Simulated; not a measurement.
# LiZr3N2: from a guess to a relaxed structure, part 4 of 4

The task: take a trial cell of LiZr3N2 to zero force and stress.

DFT PBE, scalar-relativistic, plane waves, PAW.

## Step 7: Variant: pseudopotentials.kind paw, pseudopotentials.source jth

input.yaml

```yaml
crystal:
  lattice:
    - [3.0395191108, -5.602323961, 0.0]
    - [3.0395191108, 5.602323961, 0.0]
    - [0.0, 0.0, 3.1287349909]
  atoms:
    - { symbol: Li, position: [0.5, 0.5, 0.0] }
    - { symbol: Zr, position: [0.2579035266, 0.7420964734, 0.0] }
    - { symbol: Zr, position: [0.7420964734, 0.2579035266, 0.0] }
    - { symbol: Zr, position: [0.0, 0.0, 0.5] }
    - { symbol: "N", position: [0.0, 0.5, 0.5] }
    - { symbol: "N", position: [0.5, 0.0, 0.5] }
basis:
  ecutwfc: 420
kpoints:
  mp_grid: { grid: [8, 8, 12] }
hamiltonian:
  xc: pbe
  pseudopotentials: { kind: paw, source: jth }
scf:
  occupations: { method: gaussian, width: 0.1 }
output:
  forces: true
  eigenvalues: true
  stress: true
```

Run with:

```
dft run input.yaml --threads 1 --pin off --max-ram 2560MiB --backend cpu --events-out ev --progress --plain --runs-dir out
```

The program printed (excerpt; [...] marks lines left out):

```text
Warning: basis.ecutwfc = 420 eV is below the records' recommended 1320 eV, and the density's cutoff is lower with it unless basis.ecutrho_ratio is high enough to keep the records' density cutoff: compare with a run at a higher cutoff
Warning: <dir> the checks of this Li dataset prove no rule for summing its radial tables, as where they were carried onto another mesh than they were made on, and Gregory's rule is taken, under which a leading mesh point left out moves its sums only by what lay on the interval it spanned. [...]
Warning: <dir> the checks of this Zr dataset prove no rule for summing its radial tables, as where they were carried onto another mesh than they were made on, and Gregory's rule is taken, under which a leading mesh point left out moves its sums only by what lay on the interval it spanned. [...]
Warning: <dir> the checks of this N dataset prove no rule for summing its radial tables, as where they were carried onto another mesh than they were made on, and Gregory's rule is taken, under which a leading mesh point left out moves its sums only by what lay on the interval it spanned. [...]
Warning: RAYON_NUM_THREADS=1 ignored (pool sized by the plan → 1); use --threads N
[...]
SCF iter  10: F=-13513.948924 eV  HF=-13513.948924 eV  |F-HF|=6.21e-8  |Δ(HF+E_count)|=   3.18e-8  Δρ=1.07e-5  dr2=9.30e-8  ethr=2.04e-10  ⟨swp⟩=11.9  Hψ=22167  notcnv=0
[...]
SCF converged after 10 iterations
Free energy (F): -13513.948924 eV
[...]
E sigma→0 (E₀):  -13513.939653 eV
Entropy (-TS):   -0.018542 eV (-3.090 meV/atom)
Fermi energy:    10.472849 eV
[...]
--- Forces (eV/Å), atoms counted from 1 ---
  atom   1  Li     0.00000000     0.00000000     0.00000000
  atom   2  Zr     0.00000000    -0.00753940     0.00000000
  atom   3  Zr     0.00000000     0.00753940     0.00000000
  atom   4  Zr     0.00000000     0.00000000     0.00000000
  atom   5  N      0.00000000     0.00000000     0.00000000
  atom   6  N      0.00000000     0.00000000     0.00000000
[...]
--- Stress (GPa, compression-positive) ---
        0.189884       0.000000       0.000000
        0.000000      -0.043189       0.000000
        0.000000       0.000000       0.169185
  P = ⅓ Tr σ = 0.1053 GPa (1.053 kbar)
--- Band table (eV; the first three rows and the last of 147) ---
[...]
```

It took 51 s on 1 thread of Intel Xeon at 2.50GHz (Skylake/Cascade Lake), shared host; peak memory 0.6 GiB.

```csv
run,ending,energy change,pressure (GPa),gap (eV),force (eV/Å),cycles,time
step 6,converged,-,0.0,0.00,0.01,-,4.8 min
variant,converged,not comparable,0.1,0.00,0.01,10,51 s
```

Total energies don't compare across a change of potentials; pressure, gap, moments and forces, where computed, barely move. The cutoff is far under what these potentials recommend, so these values carry a basis error that can be large.

## Step 8: Outcome

What follows sums up all 4 parts. Changes of volume or cell count from the first structure of part 1.

| quantity | value |
| --- | --- |
| symmetry at the end (tolerance 0.05 Å) | space group Cmmm (No. 65) |
| conventional cell | a = 6.079 Å, b = 11.205 Å, c = 3.129 Å, α = 90.00°, β = 90.00°, γ = 90.00° |
| volume | 17.76 Å³/atom |
| energy over the elements (uncorrected; H, N, O, F and Cl as molecules) | -0.52 eV/atom |
| gap on the mesh | none (metal) |

The space group Cmmm (No. 65) is kept, and the volume per atom grows by 32.5 % from the first guess. It lies below the elements, which doesn't yet make it stable: competing phases were not computed in this session. No finished test with a distortion of lower symmetry is shown, so the end may be a saddle point. A spin-polarised run here lost its starting moments, which speaks against magnetism, though one start doesn't rule it out. Other magnetic orders were not searched.
